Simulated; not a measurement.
**ZnSe: a single point and what it writes**

The system is ZnSe, a borrowed structure type, volume estimated. Wanted, at the geometry given: whether it is a metal or has a gap, how the charge is shared and how far the cell is from equilibrium.

Computed, not measured: unnamed code, DFT, PBE, no spin polarisation, plane waves, PAW.

## (1) The system as given

Symmetry: F-43m, No. 216, cubic system. The conventional cell has a = 5.661 Å, b = 5.661 Å, c = 5.661 Å, α = 90.00°, β = 90.00°, γ = 90.00°. Zn (site symmetry -43m) is surrounded by 4 Se at 2.45 Å. Around Se (site symmetry -43m) lie 4 Zn at 2.45 Å.

Coordinates:

```
Zn Se
1.0
     0.00000    2.83025    2.83025
     2.83025    0.00000    2.83025
     2.83025    2.83025    0.00000
Zn Se
1 1
Direct
  0.25000 0.25000 0.25000
  0.00000 0.00000 0.00000
```

It is a restart: the density comes from an earlier run on this cell.

## (2) The run

input.yaml

```yaml
crystal:
  lattice:
    - [0.0, 2.830251, 2.830251]
    - [2.830251, 0.0, 2.830251]
    - [2.830251, 2.830251, 0.0]
  atoms:
    - { symbol: Zn, position: [0.25, 0.25, 0.25] }
    - { symbol: Se, position: [0.0, 0.0, 0.0] }
  symmetry: { tolerance: 0.0003 }
kpoints:
  mp_grid: { grid: [8, 8, 8], shift: [0, 0, 0] }
  band_path:
    path:
      - [0.0, 0.0, 0.0]
      - [-0.5, -0.5, 0.0]
      - [-0.375, -0.375, 0.25]
      - [-0.375, 0.0, 0.375]
      - [0.0, 0.0, 0.0]
      - [0.0, 0.0, 0.5]
      - [-0.5, -0.25, 0.25]
      - [-0.5, -0.5, 0.0]
    npoints: 8
magnetization:
  spin_polarized: false
scf:
  occupations: { method: gaussian, width: 0.0167 }
  lower_state_search: "off"
  max_iter: 200
hamiltonian:
  pseudopotentials: { kind: paw }
  xc: pbe
basis:
  ecutwfc: 420
  fft_grid_basis: typed
output:
  forces: true
  stress: true
  eigenvalues: true
  bader: true
  populations: true
  elf: true
  write_potential: true
  volumetric_format: npy
  dos:
    e_range: [-12, 8]
    de: 0.05
    projected: { site_lists: { Se: [Se], Zn: [Zn] } }
checkpoint:
  read: saved_state
```

**Question.** What will these runs give? Wanted: largest force; pressure; gap; Bader charges.

As calculated:

| quantity | value |
| --- | --- |
| largest force | 0.000 eV/Å |
| pressure | 2.4 GPa |
| formation energy (elements from separate runs) | -0.71 eV/atom |
| gap (mesh and path) | 1.30 eV, direct |
| Bader charges | Zn +0.74, Se -0.74 e |

In words: There is a gap of 1.30 eV, direct at the points sampled. A semilocal functional usually gives too small a gap. Against the elements' reference phases (Zn hcp, Se trigonal (grey) selenium; separate runs with the same functional) the formation energy is -0.71 eV per atom, so it holds against falling apart into elements. The pressure of 2.4 GPa says the cell is too small. By Bader's partition Zn gives up most (+0.74 e) and Se takes most (-0.74 e).

A measured gap of ZnSe is 2.695 eV (an exciton energy, a little under the gap; 300 K; “Alloy Disordering Effects on the Thermal Conductivity and Energy Gap Temperature Dependence of Cd1−xZnxSe Ternary Crystals Grown by the Bridgman Method”, 2023, pmc:10253836); the calculated 1.30 eV misses it by -51.7 %. So large a miss can be the level of theory's own, or it may mean another phase, state or a wrong row. The calculation is for zero temperature, without spin-orbit coupling, at a pressure of 2.4 GPa, and reads a Kohn-Sham gap on the points sampled.

**Sources of the measured values.**

“Alloy Disordering Effects on the Thermal Conductivity and Energy Gap Temperature Dependence of Cd1−xZnxSe Ternary Crystals Grown by the Bridgman Method”, 2023, pmc:10253836 reports, for a bulk crystal of ZnSe at 300 K: band gap 2.695 ± 0.003 eV (an exciton energy, a little under the gap).

Cost: the run behind this (2 atoms in its input) took 26 s of wall time on one thread (processor not recorded). The program was a development build.
